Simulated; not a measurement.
# Bi4Te3: lattice vibrations and screening

This session takes Bi4Te3 and sets out to tighten the relaxation for response calculations, get the zone-centre modes and read the electric field gradients at the nuclei.

Program: an electronic-structure code. Level of theory: DFT PBEsol, scalar-relativistic, plane waves, PAW. These are calculated values, not measurements.

1 further run of the same task is left out (set aside as unsound or not needed).

**Experimental background.**

From “Bulk and surface electronic structure of Bi4Te3 from GW calculations and photoemission experiments”, 2022, arxiv:2204.08856, for a bulk crystal of Bi4Te3: lattice constant a 4.451 Å; lattice constant c 41.888 Å.

The results are compared with them further down.

**1. The system as given**

It takes space group R-3m (No. 166, trigonal). Conventional cell: a = 4.438 Å, b = 4.438 Å, c = 41.507 Å, α = 90.00°, β = 90.00°, γ = 120.00°. Around Bi (site symmetry 3m) lie 6 Te at 3.08 to 3.23 Å. Bi (site symmetry 3m) has 3 Bi at 3.05 Å and 3 Te at 3.52 Å in its first shell of neighbours. Te (site symmetry -3m) is surrounded by 6 Bi at 3.23 Å. Te (site symmetry 3m) is surrounded by 6 Bi at 3.08 to 3.52 Å.

Structure file:

```
CELL_PARAMETERS angstrom
2.21904 1.28117 13.83582
-2.21904 1.28117 13.83582
0.00000 -2.56233 13.83582
ATOMIC_POSITIONS crystal
Bi 0.71421 0.71421 0.71421
Bi 0.28579 0.28579 0.28579
Bi 0.14664 0.14664 0.14664
Bi 0.85336 0.85336 0.85336
Te 0.00000 0.00000 0.00000
Te 0.42197 0.42197 0.42197
Te 0.57803 0.57803 0.57803
```

This cell was relaxed beforehand with the same method: volume 33.72 Å³/atom, gap on the mesh 0.14 eV.

**2. A stricter relaxation**

Response runs need a geometry at rest under their own mesh and occupations; hence this stricter relaxation.

input.yaml

```yaml
crystal:
  lattice:
    - [2.2190440699, 1.2811656911, 13.8358172604]
    - [-2.2190440699, 1.2811656911, 13.8358172604]
    - [0.0, -2.5623313822, 13.8358172604]
  atoms:
    - { symbol: Bi, position: [0.7142104961, 0.7142104961, 0.7142104961] }
    - { symbol: Bi, position: [0.2857895039, 0.2857895039, 0.2857895039] }
    - { symbol: Bi, position: [0.1466420595, 0.1466420595, 0.1466420595] }
    - { symbol: Bi, position: [0.8533579405, 0.8533579405, 0.8533579405] }
    - { symbol: Te, position: [0.0, 0.0, 0.0] }
    - { symbol: Te, position: [0.4219670934, 0.4219670934, 0.4219670934] }
    - { symbol: Te, position: [0.5780329066, 0.5780329066, 0.5780329066] }
basis:
  ecutwfc: 420
kpoints:
  mp_grid: { grid: [12, 12, 12] }
hamiltonian:
  xc: pbesol
scf:
  occupations: { method: gaussian, width: 0.01 }
output:
  forces: true
  stress: true
  eigenvalues: true
relax:
  adjacent_minimum: "off"
  f_tol: 0.001
  max_steps: 60
  cell: { stress_tol: 0.01 }
```

Command:

```
> dft run input.yaml --threads 4 --pin off --max-ram 12288MiB --backend cpu --events-out ev --progress --plain --runs-dir out
```

Log:

```text
Warning: RAYON_NUM_THREADS=4 ignored (pool sized by the plan → 4); use --threads N
basis.fft_grid_basis auto: the FFT boxes are laid along the combinations [[1, 0, -1], [0, 1, -1], [0, 0, 1]] of the cell's own vectors, 4.438, 4.438 and 14.071 Å long. The dense box has 30×30×96 points. Along the cell's own vectors, as sized, it would have 96×96×96, 10.24 times as many. Of the 12 symmetry operations that the crystal satisfies within crystal.symmetry.tolerance (time reversal apart; of a slab, those that keep its plane) the dense box along the cell's own vectors carries 12, and the one as laid loses 8 of those. basis.fft_grid_basis: typed keeps the cell's own vectors: state it where this run's energies or levels are differenced outside the engine with another run's, or held beside a run that keeps those vectors.
Engine: dft, aarch64-unknown-linux-gnu
Pseudopotentials: kind: paw
Pseudopotential: Bi, paw, valence charge 15, recommended cutoff 420 eV (normal), Bi.paw
Pseudopotential: Te, paw, valence charge 16, recommended cutoff 420 eV (normal), Te.paw
Functional definition: PBEsol
  exchange = pbesol_x
  correlation = pbesol_c
Crystal: 7 atoms, lattice volume = 236.008 Å³
Basis set: ecut = 420 eV, 4655 PW (Γ), FFT grids on a1−a3, a2−a3, a3, exchange–correlation on 60×60×192 points (8 copies of the dense FFT grid, shifted against one another)
Bands: 65, of which v1, the nominal top of the filled ones, is band 54 counted from 1 (53 counted from 0)
Symmetry: 12 space group operations
Space group: R-3m (ITA 166), of the structure as read, at distance tolerance 6.2e-5 Å
k-points: 189 of 1728
Non-local potential: Bi, projectors of the file, l = 0: 2, l = 1: 2, l = 2: 2, l = 3: 2
Non-local potential: Te, projectors of the file, l = 0: 2, l = 1: 2, l = 2: 2, l = 3: 2
PAW form: soft (Blöchl's): semilocal exchange-correlation on the pseudo side does not see the compensation charge
PAW frozen core: Bi, regenerated for the run's functional, and the local potential with it (the file was generated under x = pbe(κ = 0.804, μ = 0.2195149727645171), c = pbe(β = 0.06672455060314922))
PAW frozen core: Te, regenerated for the run's functional, and the local potential with it (the file was generated under x = pbe(κ = 0.804, μ = 0.2195149727645171), c = pbe(β = 0.06672455060314922))
PAW one-centre angular grid: Bi, 590 points (default); XC on 64 Gauss nodes
PAW one-centre angular grid: Te, 590 points (default); XC on 64 Gauss nodes
Initial density: superposition of atomic densities (neutral atoms: chi_scale 0, normalization atom), corrected by the library's trained network
Initial wavefunctions: pseudopotential atomic-orbital guess
Functional: x = pbesol(κ = 0.804, μ = 0.12345679012345678), c = pbesol(β = 0.046)
SCF iter   1: F=—  HF=-69673.694779 eV  |F-HF|=—  |Δ(HF+E_count)|=         —  Δρ=1.95e-3  dr2=2.93e-2  ethr=1.77e-3  ⟨swp⟩=6.9  Hψ=50747  notcnv=0  defer=21
preconditioner: auto → Resta (q_TF=auto, 2.395 Å⁻¹)  ε∞=4.1  [insulator: Δε(μ)=0.167 eV  Ē_g=8.396 eV  σ=0.010 eV  W_gap=1.00  n_scr=58 (ndim 8)  ℏωp=14.9 eV  f_vac=0.009  D(μ)=0.00/eV (n_scr^D=0)  ε∞_Penn≈4.1]
SCF iter   2: F=—  HF=-69673.686374 eV  |F-HF|=—  |Δ(HF+E_count)|=   8.40e-3  Δρ=1.16e-3  dr2=6.64e-3  ethr=2.71e-5  ⟨swp⟩=3.0  Hψ=23346  notcnv=0  defer=688
SCF iter   3: F=—  HF=-69673.685357 eV  |F-HF|=—  |Δ(HF+E_count)|=   1.02e-3  Δρ=4.61e-4  dr2=1.03e-3  ethr=6.15e-6  ⟨swp⟩=2.5  Hψ=18306  notcnv=0  defer=688
SCF iter   4: F=—  HF=-69673.685238 eV  |F-HF|=—  |Δ(HF+E_count)|=   1.19e-4  Δρ=1.07e-4  dr2=4.98e-5  ethr=9.56e-7  ⟨swp⟩=2.0  Hψ=14305  notcnv=0  defer=688
SCF iter   5: F=—  HF=-69673.685437 eV  |F-HF|=—  |Δ(HF+E_count)|=   2.00e-4  Δρ=2.34e-5  dr2=2.24e-6  ethr=4.61e-8  ⟨swp⟩=2.0  Hψ=16164  notcnv=0  defer=688
SCF iter   6: F=—  HF=-69673.685438 eV  |F-HF|=—  |Δ(HF+E_count)|=   9.43e-7  Δρ=7.82e-6  dr2=1.87e-7  ethr=2.07e-9  ⟨swp⟩=2.5  Hψ=19451  notcnv=0  defer=688
SCF iter   7: F=-69673.685439 eV  HF=-69673.685439 eV  |F-HF|=2.88e-9  |Δ(HF+E_count)|=   7.93e-8  Δρ=2.04e-6  dr2=1.11e-8  ethr=9.26e-11  ⟨swp⟩=11.8  Hψ=64318  notcnv=0
SCF 1 converged in 7 iterations: F = -69673.685439 eV  dr2 = 1.11e-8
relax step   1: F+E_penalty+E_count = -69673.68543851 eV  Δ(F+E_penalty+E_count) = +0.000e0 eV  max|allowed force component| = 2.613e-3 eV/Å  Δτ_max = 0.0000 Å  P = -0.000 GPa  Ω = 236.008 Å³  (7 SCF iters, dr2 threshold 1.00e-7 eV, accepted)
Crystal: 7 atoms, lattice volume = 236.012 Å³
Initial density: handed on by an earlier stage of this run
Initial wavefunctions: those handed on with the density
iter 1 solved again at ethr=3.19e-9 eV; its pass at ethr=3.10e-3 eV (dr2=3.44e-6 eV) is discarded
SCF iter   1: F=—  HF=-69673.685439 eV  |F-HF|=—  |Δ(HF+E_count)|=         —  Δρ=1.82e-5  dr2=3.44e-6  ethr=3.19e-9  ⟨swp⟩=2.8  Hψ=47606  notcnv=0
preconditioner: auto → Resta (q_TF=auto, 2.395 Å⁻¹)  ε∞=4.1  [insulator: Δε(μ)=0.142 eV  Ē_g=8.402 eV  σ=0.010 eV  W_gap=1.00  n_scr=58 (ndim 8)  ℏωp=14.9 eV  f_vac=0.007  D(μ)=0.00/eV (n_scr^D=0)  ε∞_Penn≈4.1]
SCF iter   2: F=—  HF=-69673.685437 eV  |F-HF|=—  |Δ(HF+E_count)|=   2.62e-6  Δρ=1.09e-5  dr2=3.34e-7  ethr=3.18e-9  ⟨swp⟩=1.0  Hψ=12286  notcnv=0
SCF iter   3: F=—  HF=-69673.685437 eV  |F-HF|=—  |Δ(HF+E_count)|=   5.35e-8  Δρ=4.81e-6  dr2=7.89e-8  ethr=3.09e-10  ⟨swp⟩=1.6  Hψ=12620  notcnv=0
SCF iter   4: F=—  HF=-69673.685437 eV  |F-HF|=—  |Δ(HF+E_count)|=   1.11e-8  Δρ=9.28e-7  dr2=4.29e-9  ethr=7.30e-11  ⟨swp⟩=2.1  Hψ=19607  notcnv=0
iter 5 did not close the SCF: its close was put off for the readings that it lacked (scf_convergence_deferred on its scf_iter line)
SCF iter   5: F=-69673.685437 eV  HF=-69673.685437 eV  |F-HF|=2.91e-11  |Δ(HF+E_count)|=  3.06e-10  Δρ=2.40e-7  dr2=1.70e-10  ethr=3.98e-12  ⟨swp⟩=2.3  Hψ=21932  notcnv=0
SCF iter   6: F=-69673.685437 eV  HF=-69673.685437 eV  |F-HF|=0.00e0  |Δ(HF+E_count)|=  2.91e-11  Δρ=5.68e-8  dr2=1.33e-11  ethr=1.00e-12  ⟨swp⟩=3.6  Hψ=41485  notcnv=0
SCF 2 converged in 6 iterations: F = -69673.685437 eV  dr2 = 1.33e-11
relax step   2: F+E_penalty+E_count = -69673.68543660 eV  Δ(F+E_penalty+E_count) = +1.910e-6 eV  max|allowed force component| = 4.425e-3 eV/Å  Δτ_max = 0.0007 Å  P = +0.002 GPa  Ω = 236.012 Å³  energy of the carried Pulay correction = -7.040e-7 eV  (6 SCF iters, dr2 threshold 4.27e-10 eV, rejected (line search))
Crystal: 7 atoms, lattice volume = 236.013 Å³
iter 1 solved again at ethr=9.77e-10 eV; its pass at ethr=3.10e-3 eV (dr2=1.06e-6 eV) is discarded
SCF iter   1: F=—  HF=-69673.685441 eV  |F-HF|=—  |Δ(HF+E_count)|=         —  Δρ=1.07e-5  dr2=1.07e-6  ethr=9.77e-10  ⟨swp⟩=2.9  Hψ=47774  notcnv=0
SCF iter   2: F=—  HF=-69673.685439 eV  |F-HF|=—  |Δ(HF+E_count)|=   2.43e-6  Δρ=6.42e-6  dr2=1.09e-7  ethr=9.77e-10  ⟨swp⟩=1.0  Hψ=12288  notcnv=0
SCF iter   3: F=—  HF=-69673.685439 eV  |F-HF|=—  |Δ(HF+E_count)|=   1.71e-8  Δρ=2.81e-6  dr2=2.49e-8  ethr=1.01e-10  ⟨swp⟩=1.8  Hψ=12634  notcnv=0
SCF iter   4: F=—  HF=-69673.685439 eV  |F-HF|=—  |Δ(HF+E_count)|=   3.17e-9  Δρ=4.80e-7  dr2=9.20e-10  ethr=2.30e-11  ⟨swp⟩=2.0  Hψ=15306  notcnv=0
SCF iter   5: F=—  HF=-69673.685439 eV  |F-HF|=—  |Δ(HF+E_count)|=  2.91e-11  Δρ=1.42e-7  dr2=5.42e-11  ethr=1.00e-12  ⟨swp⟩=2.1  Hψ=21720  notcnv=0
SCF iter   6: F=—  HF=-69673.685439 eV  |F-HF|=—  |Δ(HF+E_count)|=    0.00e0  Δρ=2.90e-8  dr2=3.04e-12  ethr=1.00e-12  ⟨swp⟩=1.0  Hψ=12285  notcnv=0
SCF iter   7: F=-69673.685439 eV  HF=-69673.685439 eV  |F-HF|=0.00e0  |Δ(HF+E_count)|=  2.91e-11  Δρ=8.16e-9  dr2=2.05e-13  ethr=1.00e-12  ⟨swp⟩=6.0  Hψ=52967  notcnv=0
SCF 3 converged in 7 iterations: F = -69673.685439 eV  dr2 = 2.05e-13
relax step   3: F+E_penalty+E_count = -69673.68543876 eV  Δ(F+E_penalty+E_count) = -2.502e-7 eV  max|allowed force component| = 6.316e-5 eV/Å  Δτ_max = 0.0003 Å  P = +0.000 GPa  Ω = 236.013 Å³  energy of the carried Pulay correction = -8.075e-7 eV  (7 SCF iters, accepted)
Initial wavefunctions: pseudopotential atomic-orbital guess (no wavefunctions were taken with the density)
iter 1 solved again at ethr=5.42e-7 eV; its pass at ethr=3.10e-3 eV (dr2=5.86e-4 eV) is discarded
SCF iter   1: F=—  HF=-69673.685241 eV  |F-HF|=—  |Δ(HF+E_count)|=         —  Δρ=1.64e-6  dr2=3.66e-9  ethr=5.42e-7  ⟨swp⟩=3.9  Hψ=85952  notcnv=0
eigensolver tolerance schedule: the retry pair's looser diagonalisation over-reported the residual by 160096.20 of it (diagonalisation noise at an unbounded share of the residual, at the tolerance the schedule requests for it); recorded, not acted on — ethr = c·dr2/N_el stays at c = 1.0e-1
SCF iter   2: F=—  HF=-69673.685440 eV  |F-HF|=—  |Δ(HF+E_count)|=   1.99e-4  Δρ=9.75e-7  dr2=1.42e-9  ethr=3.39e-12  ⟨swp⟩=4.6  Hψ=43214  notcnv=0
SCF iter   3: F=—  HF=-69673.685440 eV  |F-HF|=—  |Δ(HF+E_count)|=  6.11e-10  Δρ=5.79e-7  dr2=4.69e-10  ethr=1.31e-12  ⟨swp⟩=2.1  Hψ=22418  notcnv=0
SCF iter   4: F=—  HF=-69673.685440 eV  |F-HF|=—  |Δ(HF+E_count)|=  2.33e-10  Δρ=3.33e-7  dr2=1.51e-10  ethr=1.00e-12  ⟨swp⟩=1.0  Hψ=12285  notcnv=0
SCF iter   5: F=—  HF=-69673.685440 eV  |F-HF|=—  |Δ(HF+E_count)|=  1.46e-11  Δρ=2.68e-7  dr2=9.81e-11  ethr=1.00e-12  ⟨swp⟩=1.0  Hψ=12285  notcnv=0
SCF iter   6: F=—  HF=-69673.685440 eV  |F-HF|=—  |Δ(HF+E_count)|=  1.46e-11  Δρ=2.06e-7  dr2=5.75e-11  ethr=1.00e-12  ⟨swp⟩=1.0  Hψ=12285  notcnv=0
SCF iter   7: F=—  HF=-69673.685440 eV  |F-HF|=—  |Δ(HF+E_count)|=  2.91e-11  Δρ=1.05e-7  dr2=1.54e-11  ethr=1.00e-12  ⟨swp⟩=1.0  Hψ=12285  notcnv=0
SCF iter   8: F=—  HF=-69673.685440 eV  |F-HF|=—  |Δ(HF+E_count)|=  1.46e-11  Δρ=8.27e-8  dr2=9.43e-12  ethr=1.00e-12  ⟨swp⟩=1.0  Hψ=12285  notcnv=0
SCF iter   9: F=—  HF=-69673.685440 eV  |F-HF|=—  |Δ(HF+E_count)|=    0.00e0  Δρ=5.50e-8  dr2=4.12e-12  ethr=1.00e-12  ⟨swp⟩=1.0  Hψ=12285  notcnv=0
iter 10 did not close the SCF: its close was put off for the readings that it lacked (scf_convergence_deferred on its scf_iter line)
SCF iter  10: F=-69673.685440 eV  HF=-69673.685440 eV  |F-HF|=0.00e0  |Δ(HF+E_count)|=  1.46e-11  Δρ=1.06e-9  dr2=2.73e-15  ethr=1.00e-12  ⟨swp⟩=1.0  Hψ=12285  notcnv=0
iter 11 did not close the SCF: its close was put off for the readings that it lacked (scf_convergence_deferred on its scf_iter line)
SCF iter  11: F=-69673.685440 eV  HF=-69673.685440 eV  |F-HF|=0.00e0  |Δ(HF+E_count)|=  1.46e-11  Δρ=7.38e-10  dr2=1.33e-15  ethr=1.00e-12  ⟨swp⟩=1.0  Hψ=12285  notcnv=0
iter 12 did not close the SCF: its close was put off for the readings that it lacked (scf_convergence_deferred on its scf_iter line)
SCF iter  12: F=-69673.685440 eV  HF=-69673.685440 eV  |F-HF|=0.00e0  |Δ(HF+E_count)|=    0.00e0  Δρ=5.75e-10  dr2=9.46e-16  ethr=1.00e-12  ⟨swp⟩=1.0  Hψ=12285  notcnv=0
iter 13 did not close the SCF: its close was put off for the readings that it lacked (scf_convergence_deferred on its scf_iter line)
SCF iter  13: F=-69673.685440 eV  HF=-69673.685440 eV  |F-HF|=1.46e-11  |Δ(HF+E_count)|=    0.00e0  Δρ=3.74e-10  dr2=3.20e-16  ethr=1.00e-12  ⟨swp⟩=1.0  Hψ=12285  notcnv=0
SCF iter  14: F=-69673.685440 eV  HF=-69673.685440 eV  |F-HF|=0.00e0  |Δ(HF+E_count)|=  1.46e-11  Δρ=9.84e-11  dr2=2.32e-17  ethr=1.00e-12  ⟨swp⟩=2.0  Hψ=31593  notcnv=0
SCF 4 converged in 14 iterations: F = -69673.685440 eV  dr2 = 2.32e-17
relax step   4: F+E_penalty+E_count = -69673.68543992 eV  Δ(F+E_penalty+E_count) = -1.165e-6 eV  max|allowed force component| = 6.315e-5 eV/Å  Δτ_max = 0.0000 Å  P = +0.000 GPa  Ω = 236.013 Å³  stress off target by 2.36e-4 GPa  SCF on the basis re-selected at this cell (its energy is not comparable with the rows above)  (14 SCF iters)
basis re-selected at this cell: Δ(F+E_penalty+E_count) = -1.165e-6 eV, ΔP = -0.000 GPa vs the last step (what re-selecting the basis moved, of the pressure what is left beyond the Pulay correction that the steps carried, after the strain that the cell walked since its last selection, with what the two solves' SCF thresholds leave and, on support functions, any second-order correction that the steps lacked; it is no measure of the basis error at this ecutwfc). This SCF's stress stands 2.36e-4 GPa from its target on what of the cell is left free (relax.cell.stress_tol is 1.00e-2 GPa) and its largest allowed force component is 6.32e-5 eV/Å (relax.f_tol is 1.00e-3 eV/Å): within both
SCF converged after 14 iterations
Free energy (F): -69673.685440 eV
Harris-Foulkes:  -69673.685440 eV  (|F-HF|=0.00e0)
Internal energy: -69673.685440 eV  (E = F + TS)
E sigma→0 (E₀):  -69673.685440 eV
Fermi energy:    9.740480 eV
--- Per-component energies (eV) ---
  E_band       = -1198.264195
  E_kinetic    = 1752.048505
  E_local      = -9943.305555  (includes V_loc(G=0)·N_el)
  E_nonlocal   = 1325.497330
  E_hartree    = 4423.441653
  E_xc         = -972.224166
  E_vxc        = -890.190341  (∫ρ·V_xc dr)
  E_paw        = -55791.477682  (= ΣΔE_a)
  E_vpaw       = -2289.195049  (= ΣTr[D̂ρ^β])
  E_aug_tail   = -0.002393  (compensation charges beyond the density's cutoff)
  E_ewald      = -10469.146587
  E_core_change = 1.483454  (= ΣΔE_core)
  E_smearing   = -0.000000  (= −TS)
  E_closure    = 0.000000  (closes the sum)
  Σ components = -69673.685440   (vs F -69673.685440, Δ=0.00e0)
--- Forces (eV/Å), atoms counted from 1 ---
  atom   1  Bi    -0.00000000    -0.00000000    -0.00005782
  atom   2  Bi     0.00000000     0.00000000     0.00005782
  atom   3  Bi     0.00000000    -0.00000000    -0.00000696
  atom   4  Bi     0.00000000     0.00000000     0.00000696
  atom   5  Te    -0.00000000     0.00000000    -0.00000000
  atom   6  Te     0.00000000     0.00000000     0.00006315
  atom   7  Te     0.00000000    -0.00000000    -0.00006315
  max |Σ_I F_I| component: 4.63e-18 eV/Å
--- Stress (GPa, compression-positive) ---
        0.000180       0.000000      -0.000000
        0.000000       0.000180       0.000000
       -0.000000       0.000000       0.000236
  P = ⅓ Tr σ = 0.0002 GPa (0.002 kbar)
--- Band table (eV; the first three rows and the last of 189) ---
  k-point 0: bands = ["-27.3197", "-27.3197", "-27.3197", "-27.3197", "-27.3158", "-27.3158", "-27.3158", "-27.3158", "-27.3149", "-27.3149", "-27.1776", "-27.1751", "-27.1751", "-27.1545", "-27.1545", "-13.6957", "-13.6957", "-13.6934", "-13.6934", "-13.6830", "-13.6818", "-13.6808", "-13.6808", "-13.6787", "-13.6787", "-13.0037", "-13.0037", "-12.8693", "-12.8693", "-12.8683", "-12.7164", "-12.6987", "-12.6987", "-12.6055", "-12.6055", "-3.9601", "-3.4101", "-2.9085", "-1.6350", "-0.4129", "1.2448", "1.5316", "7.2039", "7.3398", "7.4142", "7.4142", "7.6178", "7.6178", "8.0008", "8.1374", "8.1374", "9.0896", "9.0896", "9.2679", "10.2147", "10.2147", "10.5106", "10.5906", "10.8518", "10.8518", "11.6532", "12.1381", "12.1381", "14.1148", "14.6767"]
  k-point 1: bands = ["-27.3197", "-27.3197", "-27.3197", "-27.3197", "-27.3158", "-27.3158", "-27.3158", "-27.3158", "-27.3148", "-27.3148", "-27.1776", "-27.1751", "-27.1751", "-27.1545", "-27.1544", "-13.6963", "-13.6951", "-13.6940", "-13.6928", "-13.6826", "-13.6816", "-13.6808", "-13.6807", "-13.6790", "-13.6785", "-13.0029", "-12.9984", "-12.8699", "-12.8659", "-12.8653", "-12.7176", "-12.7012", "-12.6993", "-12.6124", "-12.6058", "-3.9005", "-3.3566", "-2.8490", "-1.6050", "-0.4071", "1.1420", "1.4629", "6.7751", "6.9087", "7.1868", "7.2007", "7.5450", "7.6238", "7.8418", "8.1250", "8.2852", "9.0676", "9.1130", "9.5607", "9.9535", "10.1068", "10.1586", "11.1797", "11.2107", "11.3891", "11.7244", "12.1366", "12.1705", "14.0280", "14.2557"]
  k-point 2: bands = ["-27.3198", "-27.3198", "-27.3196", "-27.3196", "-27.3158", "-27.3158", "-27.3157", "-27.3157", "-27.3147", "-27.3147", "-27.1775", "-27.1752", "-27.1751", "-27.1545", "-27.1543", "-13.6981", "-13.6956", "-13.6936", "-13.6914", "-13.6826", "-13.6811", "-13.6803", "-13.6802", "-13.6790", "-13.6780", "-13.0006", "-12.9829", "-12.8722", "-12.8561", "-12.8560", "-12.7226", "-12.7085", "-12.7002", "-12.6320", "-12.6067", "-3.7236", "-3.1980", "-2.6752", "-1.5209", "-0.4119", "0.8611", "1.2438", "5.9007", "6.5167", "6.7748", "6.8309", "7.0311", "7.2572", "7.7975", "7.9732", "8.1241", "8.8939", "9.0753", "9.4296", "10.0782", "10.3026", "10.5806", "11.4313", "11.6133", "11.7017", "12.1172", "12.3351", "12.8868", "13.4848", "14.3008"]
  k-point 188: bands = ["-27.3197", "-27.3197", "-27.3197", "-27.3197", "-27.3158", "-27.3158", "-27.3158", "-27.3158", "-27.3149", "-27.3149", "-27.1776", "-27.1751", "-27.1751", "-27.1545", "-27.1545", "-13.6956", "-13.6956", "-13.6934", "-13.6934", "-13.6830", "-13.6818", "-13.6808", "-13.6808", "-13.6787", "-13.6787", "-13.0037", "-13.0037", "-12.8693", "-12.8693", "-12.8683", "-12.7164", "-12.6987", "-12.6987", "-12.6055", "-12.6055", "-3.9270", "-3.5419", "-2.6652", "-1.9328", "0.0885", "0.5681", "1.8751", "6.9797", "7.4122", "7.4122", "7.6272", "7.6272", "7.7433", "7.7868", "8.1106", "8.1106", "9.1964", "9.1964", "9.3744", "9.9385", "9.9385", "10.0704", "11.2315", "11.2315", "11.2821", "11.3243", "11.9113", "11.9113", "14.2030", "14.7385"]
--- Relaxed structure (3 steps of the walk, 2 accepted, 1 SCFs on fresh bases) ---
  F+E_penalty+E_count = -69673.68543992 eV   max|allowed force component| = 6.315e-5 eV/Å   (the final SCF, on the basis selected at the relaxed cell)
  cell:  # Å, volume = 236.0130 Å³
    - [2.2191207503137202, 1.2812099625579096, 13.835138444631518]
    - [-2.2191207503137202, 1.2812099625579096, 13.835138444631518]
    - [2.225169611886343e-33, -2.5624199251158193, 13.835138444631518]
  atoms:
    - { symbol: Bi, position: [0.7142171350977096, 0.7142171350977096, 0.7142171350977096] }
    - { symbol: Bi, position: [0.28578286490229066, 0.28578286490229066, 0.28578286490229066] }
    - { symbol: Bi, position: [0.14664805043309515, 0.14664805043309515, 0.14664805043309515] }
    - { symbol: Bi, position: [0.8533519495669053, 0.8533519495669053, 0.8533519495669053] }
    - { symbol: Te, position: [2.798642496603547e-22, 2.7986424966036144e-22, 2.7986424966035415e-22] }
    - { symbol: Te, position: [0.4219708414229018, 0.4219708414229018, 0.4219708414229018] }
    - { symbol: Te, position: [0.5780291585770984, 0.5780291585770984, 0.5780291585770984] }
```

Wall time 2.8 min (4 threads of Arm Neoverse V2, shared host); peak memory 2 GiB.

The steps of the relaxation:

```
step  E - E(step 1) (eV/cell)  largest force component (eV/Å)  pressure (GPa)  volume (Å³)
   1                   0.0000                          0.0026            0.00       236.01
   2                   0.0000                          0.0044            0.00       236.01
   3                   0.0000                          0.0001            0.00       236.01
   4                   0.0000                          0.0001            0.00       236.01
```

Step 1 is the start. Step 4 repeats the geometry before it on a plane-wave basis chosen anew for that cell, so its energy need not be comparable with the rows above. Step 2 was tried and not accepted.

Lengths and angles in the start's conventional setting:

|  | before | after | change |
| --- | --- | --- | --- |
| a (Å) | 4.438 | 4.438 | 0.0 % |
| b (Å) | 4.438 | 4.438 | 0.0 % |
| c (Å) | 41.507 | 41.505 | 0.0 % |
| volume (Å³/atom) | 33.72 | 33.72 | 0.0 % |
| shortest distance (Å) | 3.054 | 3.054 | 0.0 % |
| space group (0.01 Å) | R-3m | R-3m | same |

The run keeps the 12 symmetry operations of the start, so it could not have lowered the symmetry.

(Part 1 of 2 ends here.)
